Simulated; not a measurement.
# Te2Mo: under pressure, part 3 of 4

How does Te2Mo compress? Cell and atoms are relaxed at 7 pressures between -1 and 90 GPa.

DFT r2SCAN, scalar-relativistic, plane waves, PAW. Earlier steps stand in the parts before.

**7. Target pressure 12 GPa**

The input, input.yaml:

```yaml
crystal:
  lattice:
    - [3.3958881686, 0.0, 0.0]
    - [-1.6979440843, 2.9409254224, 0.0]
    - [0.0, 0.0, 7.2834303173]
  atoms:
    - { symbol: Te, position: [0.3333333333, 0.6666666667, 0.7590442809] }
    - { symbol: Te, position: [0.3333333333, 0.6666666667, 0.2409557191] }
    - { symbol: Mo, position: [0.0, 0.0, 0.0] }
basis:
  ecutwfc: 500
kpoints:
  mp_grid: { grid: [12, 12, 4] }
hamiltonian:
  xc: r2scan
scf:
  occupations: { method: gaussian, width: 0.02 }
output:
  forces: true
  stress: true
  eigenvalues: true
relax:
  adjacent_minimum: "off"
  f_tol: 0.008
  max_steps: 50
  cell: { stress_tol: 0.08, p_target: 12.0 }
```

The run is started by

```bash
$ dft run input.yaml --threads 1 --pin off --max-ram 2560MiB --backend cpu --events-out ev --progress --plain --runs-dir out
```

Standard output:

```text
Warning: RAYON_NUM_THREADS=1 ignored (pool sized by the plan → 1); use --threads N
Engine: dft, x86_64-unknown-linux-gnu
Pseudopotentials: kind: paw
Pseudopotential: Te, paw, valence charge 16, recommended cutoff 500 eV (meta_gga), Te.paw
Pseudopotential: Mo, paw, valence charge 14, recommended cutoff 500 eV (meta_gga), Mo.paw
Functional definition: r2SCAN
  parameter k0 = 0.174
  parameter k1 = 0.065
  parameter a1 = 4.9479
  exchange = r2scan_x(k0 = k0, k1 = k1, a1 = a1)
  correlation = r2scan_c
Crystal: 3 atoms, lattice volume = 72.740 Å³
Basis set: ecut = 500 eV, 1851 PW (Γ), exchange–correlation on 100×100×216 points (64 copies of the dense FFT grid, shifted against one another)
Bands: 28, of which v1, the nominal top of the filled ones, is band 23 counted from 1 (22 counted from 0)
Symmetry: 12 space group operations
Space group: P-6m2 (ITA 187), of the structure as read, at distance tolerance 4.2e-5 Å
k-points: 57 of 576 (time reversal used)
Non-local potential: Te, projectors of the file, l = 0: 2, l = 1: 2, l = 2: 2, l = 3: 2
Non-local potential: Mo, projectors of the file, l = 0: 3, l = 1: 2, l = 2: 2, l = 3: 1
PAW form: soft (Blöchl's): semilocal exchange-correlation on the pseudo side does not see the compensation charge
PAW frozen core: Te, regenerated for the run's functional (the file was generated under x = pbe(κ = 0.804, μ = 0.2195149727645171), c = pbe(β = 0.06672455060314922))
PAW frozen core: Mo, regenerated for the run's functional (the file was generated under x = pbe(κ = 0.804, μ = 0.2195149727645171), c = pbe(β = 0.06672455060314922))
PAW one-centre angular grid: Te, 590 points (default); XC on 160 Gauss nodes
PAW one-centre angular grid: Mo, 590 points (default); XC on 160 Gauss nodes
Initial density: superposition of atomic densities (neutral atoms: chi_scale 0, normalization atom), corrected by the library's trained network
Initial wavefunctions: pseudopotential atomic-orbital guess
Functional: x = r2scan, c = r2scan; τ floored in thin density (d = 2e-4 eV/Å³)
SCF iter   1: F=—  HF=-18957.625044 eV  |F-HF|=—  |Δ(HF+E_count)|=         —  Δρ=7.10e-3  dr2=2.73e-2  dr2_τ=1.95e-2  ethr=1.77e-3  ⟨swp⟩=6.8  Hψ=7212  notcnv=0
preconditioner: auto → Resta (q_TF=auto, 2.528 Å⁻¹)  ε∞=5.8  [insulator: Δε(μ)=1.061 eV  Ē_g=8.429 eV  σ=0.020 eV  W_gap=1.00  n_scr=22 (ndim 8)  ℏωp=18.5 eV  f_vac=0.077  D(μ)=0.00/eV (n_scr^D=0)  ε∞_Penn≈5.8]
SCF iter   2: F=—  HF=-18957.671101 eV  |F-HF|=—  |Δ(HF+E_count)|=   4.61e-2  Δρ=3.79e-3  dr2=9.05e-3  dr2_τ=1.21e-3  ethr=5.93e-5  ⟨swp⟩=3.0  Hψ=3105  notcnv=0  defer=57
SCF iter   3: F=—  HF=-18957.673810 eV  |F-HF|=—  |Δ(HF+E_count)|=   2.71e-3  Δρ=2.27e-3  dr2=2.33e-3  dr2_τ=1.31e-4  ethr=1.97e-5  ⟨swp⟩=2.0  Hψ=2012  notcnv=0  defer=57
SCF iter   4: F=—  HF=-18957.675499 eV  |F-HF|=—  |Δ(HF+E_count)|=   1.69e-3  Δρ=2.94e-4  dr2=1.21e-4  dr2_τ=4.73e-6  ethr=5.06e-6  ⟨swp⟩=2.0  Hψ=2451  notcnv=0  defer=57
SCF iter   5: F=—  HF=-18957.675526 eV  |F-HF|=—  |Δ(HF+E_count)|=   2.73e-5  Δρ=1.02e-4  dr2=1.50e-5  dr2_τ=2.14e-7  ethr=2.63e-7  ⟨swp⟩=2.0  Hψ=1923  notcnv=0  defer=57
SCF iter   6: F=—  HF=-18957.675531 eV  |F-HF|=—  |Δ(HF+E_count)|=   5.03e-6  Δρ=3.00e-5  dr2=7.19e-7  dr2_τ=2.92e-8  ethr=3.27e-8  ⟨swp⟩=2.0  Hψ=2052  notcnv=0  defer=57
SCF iter   7: F=-18957.675532 eV  HF=-18957.675532 eV  |F-HF|=3.60e-8  |Δ(HF+E_count)|=   4.14e-7  Δρ=8.78e-6  dr2=5.24e-8  dr2_τ=2.11e-9  ethr=2.17e-10  ⟨swp⟩=10.7  Hψ=7169  notcnv=0
SCF 1 converged in 7 iterations: F = -18957.675532 eV  dr2 = 5.24e-8
relax step   1: F+E_penalty+E_count = -18957.67553181 eV  Δ(F+E_penalty+E_count) = +0.000e0 eV  max|allowed force component| = 1.297e0 eV/Å  Δτ_max = 0.0000 Å  P = +14.408 GPa  Ω = 72.740 Å³  (7 SCF iters, dr2 threshold 1.00e-7 eV, accepted)
[... 15 lines left out ...]
relax step   2: F+E_penalty+E_count = -18957.44983765 eV  Δ(F+E_penalty+E_count) = +2.257e-1 eV  max|allowed force component| = 1.700e0 eV/Å  Δτ_max = 0.1945 Å  P = +6.488 GPa  Ω = 70.675 Å³  energy of the carried Pulay correction = +4.721e-4 eV  (8 SCF iters, dr2 threshold 3.00e-7 eV, rejected (line search))
[... 25 lines left out ...]
relax step   4: F+E_penalty+E_count = -18957.62858323 eV  Δ(F+E_penalty+E_count) = +1.943e-2 eV  max|allowed force component| = 2.016e-3 eV/Å  Δτ_max = 0.0026 Å  P = +12.108 GPa  Ω = 70.707 Å³  energy of the carried Pulay correction = +4.648e-4 eV  (6 SCF iters, dr2 threshold 3.00e-7 eV, accepted)
[... 20 lines left out ...]
relax step   6: F+E_penalty+E_count = -18957.63420885 eV  Δ(F+E_penalty+E_count) = +4.141e-4 eV  max|allowed force component| = 1.185e-3 eV/Å  Δτ_max = 0.0000 Å  P = +11.979 GPa  Ω = 70.787 Å³  stress off target by 3.39e-2 GPa  SCF on the basis re-selected at this cell (its energy is not comparable with the rows above)  (6 SCF iters)
[... 1 line left out ...]
SCF converged after 6 iterations
Free energy (F): -18957.634209 eV
Harris-Foulkes:  -18957.634209 eV  (|F-HF|=3.64e-12)
Internal energy: -18957.634209 eV  (E = F + TS)
E sigma→0 (E₀):  -18957.634209 eV
Fermi energy:    13.771673 eV
--- Per-component energies (eV) ---
  E_band       = -564.441597
  E_kinetic    = 809.566918
  E_local      = -3741.374064  (includes V_loc(G=0)·N_el)
  E_nonlocal   = -476.327984
  E_hartree    = 2113.054639
  E_xc         = -412.182971
  E_vxc        = -484.261318  (∫ρ·V_xc dr)
  E_paw        = -12591.299524  (= ΣΔE_a)
  E_vpaw       = -928.895992  (= ΣTr[D̂ρ^β])
  E_aug_tail   = -0.000060  (compensation charges beyond the density's cutoff)
  E_vtau       = 30.741549  (kinetic-family band-sum trace: ∫τ·v_τ [+ j·A + Jᵃ·Aᵃ] dr)
  E_ewald      = -4659.419671
  E_core_change = 0.348507  (= ΣΔE_core)
  E_smearing   = -0.000000  (= −TS)
  E_closure    = 0.000000  (closes the sum)
  Σ components = -18957.634209   (vs F -18957.634209, Δ=0.00e0)
--- Forces (eV/Å), atoms counted from 1 ---
  atom   1  Te     0.00000000    -0.00000000     0.00118493
  atom   2  Te     0.00000000    -0.00000000    -0.00118493
  atom   3  Mo     0.00000000     0.00000000     0.00000000
  max |Σ_I F_I| component: 4.16e-17 eV/Å
--- Stress (GPa, compression-positive) ---
       11.966091       0.000000       0.000000
       -0.000000      11.966091       0.000000
        0.000000       0.000000      12.003404
  P = ⅓ Tr σ = 11.9785 GPa (119.785 kbar)
--- Band table (eV; the first three rows and the last of 57) ---
[... 4 lines left out ...]
--- Relaxed structure (5 steps of the walk, 4 accepted, 1 SCFs on fresh bases) ---
  F+E_penalty+E_count = -18957.63420885 eV   max|allowed force component| = 1.185e-3 eV/Å   (the final SCF, on the basis selected at the relaxed cell)
  cell:  # Å, volume = 70.7868 Å³
    - [3.375980181249375, 0.0, 1.3323765746737276e-18]
    - [-1.6879900906246874, 2.9236845996347527, -6.661882873368637e-19]
    - [2.8576535669813827e-18, 2.2402375673792186e-34, 7.17169182403313]
  atoms:
    - { symbol: Te, position: [0.3333333333333333, 0.6666666666666666, 0.7459550579641048] }
    - { symbol: Te, position: [0.3333333333333333, 0.6666666666666666, 0.25404494203589517] }
    - { symbol: Mo, position: [-7.088742092444998e-55, -2.8783559898885975e-17, -1.8362931915365852e-36] }
```

Run time: 64 s. Hardware: 1 thread of Intel Xeon 6975P-C (Granite Rapids), shared host; peak memory 0.56 GiB.

Step by step:

| step | energy from step 1 (eV/cell) | largest force component (eV/Å) | pressure (GPa) | volume (Å³) |
| --- | --- | --- | --- | --- |
| 1 | 0.0000 | 1.2970 | 14.41 | 72.74 |
| 2 | 0.2257 | 1.6997 | 6.49 | 70.68 |
| 3 | 0.0275 | 0.0207 | 11.66 | 70.97 |
| 4 | 0.0469 | 0.0020 | 12.11 | 70.71 |
| 5 | 0.0409 | 0.0012 | 11.98 | 70.79 |
| 6 | 0.0413 | 0.0012 | 11.98 | 70.79 |

Step 1 is the start. Step 6 repeats the geometry before it on a plane-wave basis chosen anew for that cell, so its energy need not be comparable with the rows above. Step 2 was tried and not accepted.

«Before» is this run's own start.

|  | before | after | change |
| --- | --- | --- | --- |
| a (Å) | 3.396 | 3.376 | -0.6 % |
| b (Å) | 3.396 | 3.376 | -0.6 % |
| c (Å) | 7.283 | 7.172 | -1.5 % |
| volume (Å³/atom) | 24.25 | 23.60 | -2.7 % |
| shortest distance (Å) | 2.631 | 2.668 | +1.4 % |
| space group (0.01 Å) | P-6m2 | P-6m2 | same |

Forces and stress were held to the start's 12 operations: a distortion of lower symmetry was not tested.

**8. Seeking the band edges at 12 GPa**

The input, input.yaml:

```yaml
crystal:
  lattice:
    - [3.3759801812, 0.0, 0.0]
    - [-1.6879900906, 2.9236845996, 0.0]
    - [0.0, 0.0, 7.171691824]
  atoms:
    - { symbol: Te, position: [0.3333333333, 0.6666666667, 0.745955058] }
    - { symbol: Te, position: [0.3333333333, 0.6666666667, 0.254044942] }
    - { symbol: Mo, position: [0.0, 0.0, 0.0] }
basis:
  ecutwfc: 500
kpoints:
  mp_grid: { grid: [12, 12, 4] }
  band_path: { path: [VBM, CBM], npoints: 2 }
hamiltonian:
  xc: r2scan
scf:
  occupations: { method: gaussian, width: 0.02 }
output:
  forces: true
  stress: true
  eigenvalues: true
checkpoint:
  read: start.run
  write: ck
  compress: false
  write_wavefunctions: false
  write_every: 100000
```

The run is started by

```bash
$ dft run input.yaml --threads 1 --pin off --max-ram 2560MiB --backend cpu --events-out ev --progress --plain --runs-dir out
```

Standard output, shortened:

```text
Warning: RAYON_NUM_THREADS=1 ignored (pool sized by the plan → 1); use --threads N
[...]
[... 4 set-up lines as earlier in the session ...]
[...]
Crystal: 3 atoms, lattice volume = 70.787 Å³
[...]
Fermi energy:    13.771671 eV
[...]
--- Forces (eV/Å), atoms counted from 1 ---
  atom   1  Te    -0.00000000     0.00000000     0.00118527
  atom   2  Te     0.00000000     0.00000000    -0.00118527
  atom   3  Mo    -0.00000000    -0.00000000     0.00000000
[...]
--- Stress (GPa, compression-positive) ---
       11.966072      -0.000000      -0.000000
        0.000000      11.966072       0.000000
       -0.000000       0.000000      12.003379
  P = ⅓ Tr σ = 11.9785 GPa (119.785 kbar)
--- Band table (eV; the first three rows and the last of 57) ---
[...]
```

Wall time 22 s (1 thread of Intel Xeon 6975P-C (Granite Rapids), shared host); peak memory 0.53 GiB.

Valence top (-0.107, 0.211, 0.000), conduction bottom (0.193, 0.195, 0.000) in fractional k; the gap is 0.707 eV.

**9. Target pressure 25 GPa**

The input, input.yaml:

```yaml
crystal:
  lattice:
    - [3.2871437926, 0.0, 0.0]
    - [-1.6435718963, 2.8467500303, 0.0]
    - [0.0, 0.0, 6.9829741278]
  atoms:
    - { symbol: Te, position: [0.3333333333, 0.6666666667, 0.745955058] }
    - { symbol: Te, position: [0.3333333333, 0.6666666667, 0.254044942] }
    - { symbol: Mo, position: [0.0, 0.0, 0.0] }
basis:
  ecutwfc: 500
kpoints:
  mp_grid: { grid: [12, 12, 4] }
hamiltonian:
  xc: r2scan
scf:
  occupations: { method: gaussian, width: 0.02 }
output:
  forces: true
  stress: true
  eigenvalues: true
relax:
  adjacent_minimum: "off"
  f_tol: 0.008
  max_steps: 50
  cell: { stress_tol: 0.08, p_target: 25.0 }
```

The run is started by

```bash
$ dft run input.yaml --threads 1 --pin off --max-ram 2560MiB --backend cpu --events-out ev --progress --plain --runs-dir out
```

Standard output:

```text
Warning: RAYON_NUM_THREADS=1 ignored (pool sized by the plan → 1); use --threads N
[... 10 set-up lines as earlier in the session ...]
Crystal: 3 atoms, lattice volume = 65.344 Å³
Basis set: ecut = 500 eV, 1615 PW (Γ), exchange–correlation on 96×96×216 points (64 copies of the dense FFT grid, shifted against one another)
Bands: 28, of which v1, the nominal top of the filled ones, is band 23 counted from 1 (22 counted from 0)
[... 1 set-up line as earlier in the session ...]
Space group: P-6m2 (ITA 187), of the structure as read, at distance tolerance 4.0e-5 Å
k-points: 57 of 576 (time reversal used)
[... 10 set-up lines as earlier in the session ...]
SCF iter   1: F=—  HF=-18956.945657 eV  |F-HF|=—  |Δ(HF+E_count)|=         —  Δρ=8.61e-3  dr2=4.20e-2  dr2_τ=2.25e-2  ethr=1.77e-3  ⟨swp⟩=6.6  Hψ=7113  notcnv=0
preconditioner: auto → Resta (q_TF=auto, 2.573 Å⁻¹)  ε∞=5.9  [insulator: Δε(μ)=0.658 eV  Ē_g=8.802 eV  σ=0.020 eV  W_gap=1.00  n_scr=22 (ndim 8)  ℏωp=19.5 eV  f_vac=0.031  D(μ)=0.00/eV (n_scr^D=0)  ε∞_Penn≈5.9]
SCF iter   2: F=—  HF=-18957.001238 eV  |F-HF|=—  |Δ(HF+E_count)|=   5.56e-2  Δρ=4.51e-3  dr2=1.53e-2  dr2_τ=1.12e-3  ethr=9.13e-5  ⟨swp⟩=2.1  Hψ=2827  notcnv=0  defer=57
SCF iter   3: F=—  HF=-18957.003737 eV  |F-HF|=—  |Δ(HF+E_count)|=   2.50e-3  Δρ=2.50e-3  dr2=3.79e-3  dr2_τ=1.35e-4  ethr=3.33e-5  ⟨swp⟩=2.2  Hψ=2113  notcnv=0  defer=57
SCF iter   4: F=—  HF=-18957.005029 eV  |F-HF|=—  |Δ(HF+E_count)|=   1.29e-3  Δρ=4.67e-4  dr2=3.39e-4  dr2_τ=1.12e-5  ethr=8.25e-6  ⟨swp⟩=2.0  Hψ=2376  notcnv=0  defer=57
SCF iter   5: F=—  HF=-18957.005052 eV  |F-HF|=—  |Δ(HF+E_count)|=   2.30e-5  Δρ=1.46e-4  dr2=1.73e-5  dr2_τ=4.45e-7  ethr=7.36e-7  ⟨swp⟩=2.0  Hψ=1912  notcnv=0  defer=57
SCF iter   6: F=—  HF=-18957.005058 eV  |F-HF|=—  |Δ(HF+E_count)|=   5.79e-6  Δρ=4.19e-5  dr2=1.02e-6  dr2_τ=5.14e-8  ethr=3.76e-8  ⟨swp⟩=2.0  Hψ=2763  notcnv=0  defer=57
SCF iter   7: F=-18957.005058 eV  HF=-18957.005058 eV  |F-HF|=4.17e-8  |Δ(HF+E_count)|=   4.70e-7  Δρ=8.43e-6  dr2=4.18e-8  dr2_τ=1.96e-9  ethr=2.17e-10  ⟨swp⟩=8.8  Hψ=7623  notcnv=0
SCF 1 converged in 7 iterations: F = -18957.005058 eV  dr2 = 4.18e-8
relax step   1: F+E_penalty+E_count = -18957.00505843 eV  Δ(F+E_penalty+E_count) = +0.000e0 eV  max|allowed force component| = 1.303e0 eV/Å  Δτ_max = 0.0000 Å  P = +25.982 GPa  Ω = 65.344 Å³  (7 SCF iters, dr2 threshold 1.00e-7 eV, accepted)
[... 17 lines left out ...]
relax step   2: F+E_penalty+E_count = -18956.27246690 eV  Δ(F+E_penalty+E_count) = +7.326e-1 eV  max|allowed force component| = 2.092e0 eV/Å  Δτ_max = 0.1945 Å  P = +23.745 GPa  Ω = 61.647 Å³  energy of the carried Pulay correction = +9.553e-4 eV  (9 SCF iters, dr2 threshold 3.00e-7 eV, rejected (line search))
[... 25 lines left out ...]
relax step   4: F+E_penalty+E_count = -18956.85707526 eV  Δ(F+E_penalty+E_count) = +4.528e-2 eV  max|allowed force component| = 2.860e-2 eV/Å  Δτ_max = 0.0012 Å  P = +24.707 GPa  Ω = 63.789 Å³  energy of the carried Pulay correction = +3.951e-4 eV  (5 SCF iters, dr2 threshold 3.00e-7 eV, accepted)
[... 19 lines left out ...]
relax step   6: F+E_penalty+E_count = -18956.83975290 eV  Δ(F+E_penalty+E_count) = +3.917e-4 eV  max|allowed force component| = 1.141e-4 eV/Å  Δτ_max = 0.0000 Å  P = +25.018 GPa  Ω = 63.680 Å³  stress off target by 4.36e-2 GPa  SCF on the basis re-selected at this cell (its energy is not comparable with the rows above)  (6 SCF iters)
[... 1 line left out ...]
SCF converged after 6 iterations
Free energy (F): -18956.839753 eV
Harris-Foulkes:  -18956.839753 eV  (|F-HF|=1.46e-11)
Internal energy: -18956.839753 eV  (E = F + TS)
E sigma→0 (E₀):  -18956.839753 eV
Fermi energy:    15.911362 eV
--- Per-component energies (eV) ---
  E_band       = -474.716257
  E_kinetic    = 816.134006
  E_local      = -3266.716871  (includes V_loc(G=0)·N_el)
  E_nonlocal   = -475.792875
  E_hartree    = 1918.945952
  E_xc         = -414.809941
  E_vxc        = -488.154168  (∫ρ·V_xc dr)
  E_paw        = -12591.508262  (= ΣΔE_a)
  E_vpaw       = -929.019657  (= ΣTr[D̂ρ^β])
  E_aug_tail   = -0.000075  (compensation charges beyond the density's cutoff)
  E_vtau       = 30.941498  (kinetic-family band-sum trace: ∫τ·v_τ [+ j·A + Jᵃ·Aᵃ] dr)
  E_ewald      = -4943.440194
  E_core_change = 0.348507  (= ΣΔE_core)
  E_smearing   = -0.000000  (= −TS)
  E_closure    = 0.000000  (closes the sum)
  Σ components = -18956.839753   (vs F -18956.839753, Δ=0.00e0)
--- Forces (eV/Å), atoms counted from 1 ---
  atom   1  Te     0.00000000    -0.00000000    -0.00011414
  atom   2  Te     0.00000000    -0.00000000     0.00011414
  atom   3  Mo     0.00000000     0.00000000     0.00000000
  max |Σ_I F_I| component: 1.85e-17 eV/Å
--- Stress (GPa, compression-positive) ---
       25.043612      -0.000000       0.000000
        0.000000      25.043612       0.000000
        0.000000       0.000000      24.965556
  P = ⅓ Tr σ = 25.0176 GPa (250.176 kbar)
--- Band table (eV; the first three rows and the last of 57) ---
[... 4 lines left out ...]
--- Relaxed structure (5 steps of the walk, 4 accepted, 1 SCFs on fresh bases) ---
  F+E_penalty+E_count = -18956.83975290 eV   max|allowed force component| = 1.141e-4 eV/Å   (the final SCF, on the basis selected at the relaxed cell)
  cell:  # Å, volume = 63.6797 Å³
    - [3.2471017324474727, -2.0956967252937383e-34, 0.0]
    - [-1.6235508662237363, 2.8120725889719727, 0.0]
    - [0.0, 0.0, 6.973941871100998]
  atoms:
    - { symbol: Te, position: [0.3333333333333333, 0.6666666666666666, 0.7356878767607714] }
    - { symbol: Te, position: [0.3333333333333333, 0.6666666666666666, 0.2643121232392285] }
    - { symbol: Mo, position: [0.0, -2.8783559898885975e-17, 0.0] }
```

Wall time 59 s (1 thread of Intel Xeon 6975P-C (Granite Rapids), shared host); peak memory 0.53 GiB.

Relaxation path:

```csv
step,energy from step 1 (eV/cell),largest force component (eV/Å),pressure (GPa),volume (Å³)
1,0.0000,1.3032,25.98,65.34
2,0.7326,2.0919,23.74,61.65
3,0.1027,0.1308,23.63,64.09
4,0.1480,0.0286,24.71,63.79
5,0.1649,0.0002,25.02,63.68
6,0.1653,0.0001,25.02,63.68
```

Step 1 is the start. Step 6 repeats the geometry before it on a plane-wave basis chosen anew for that cell, so its energy need not be comparable with the rows above. Step 2 was tried and not accepted.

«Before» is this run's own start.

|  | before | after | change |
| --- | --- | --- | --- |
| a (Å) | 3.287 | 3.247 | -1.2 % |
| b (Å) | 3.287 | 3.247 | -1.2 % |
| c (Å) | 6.983 | 6.974 | -0.1 % |
| volume (Å³/atom) | 21.78 | 21.23 | -2.5 % |
| shortest distance (Å) | 2.598 | 2.629 | +1.2 % |
| space group (0.01 Å) | P-6m2 | P-6m2 | same |

The run keeps the 12 symmetry operations of the start, so it could not have lowered the symmetry.

**10. The gap over the whole zone at 25 GPa**

The input, input.yaml:

```yaml
crystal:
  lattice:
    - [3.2471017324, 0.0, 0.0]
    - [-1.6235508662, 2.812072589, 0.0]
    - [0.0, 0.0, 6.9739418711]
  atoms:
    - { symbol: Te, position: [0.3333333333, 0.6666666667, 0.7356878768] }
    - { symbol: Te, position: [0.3333333333, 0.6666666667, 0.2643121232] }
    - { symbol: Mo, position: [0.0, 0.0, 0.0] }
basis:
  ecutwfc: 500
kpoints:
  mp_grid: { grid: [12, 12, 4] }
  band_path: { path: [VBM, CBM], npoints: 2 }
hamiltonian:
  xc: r2scan
scf:
  occupations: { method: gaussian, width: 0.02 }
output:
  forces: true
  stress: true
  eigenvalues: true
checkpoint:
  read: start.run
  write: ck
  compress: false
  write_wavefunctions: false
  write_every: 100000
```

The run is started by

```bash
$ dft run input.yaml --threads 1 --pin off --max-ram 2560MiB --backend cpu --events-out ev --progress --plain --runs-dir out
```

Standard output, shortened:

```text
[...]
SCF converged after 2 iterations
Free energy (F): -18956.839753 eV
[...]
E sigma→0 (E₀):  -18956.839753 eV
Fermi energy:    15.911362 eV
[...]
--- Forces (eV/Å), atoms counted from 1 ---
  atom   1  Te     0.00000000    -0.00000000    -0.00011455
  atom   2  Te     0.00000000    -0.00000000     0.00011455
  atom   3  Mo     0.00000000    -0.00000000     0.00000000
[...]
--- Stress (GPa, compression-positive) ---
       25.043613       0.000000       0.000000
        0.000000      25.043613       0.000000
        0.000000       0.000000      24.965552
  P = ⅓ Tr σ = 25.0176 GPa (250.176 kbar)
--- Band table (eV; the first three rows and the last of 57) ---
[...]
```

Wall time 19 s (1 thread of Intel Xeon 6975P-C (Granite Rapids), shared host); peak memory 0.51 GiB.

bands.tsv puts the valence top at k = (0.000, 0.500, 0.500) and the conduction bottom at (0.193, 0.195, 0.000) (fractions of the reciprocal vectors), 0.077 eV apart.

[end of part 3 of 4]
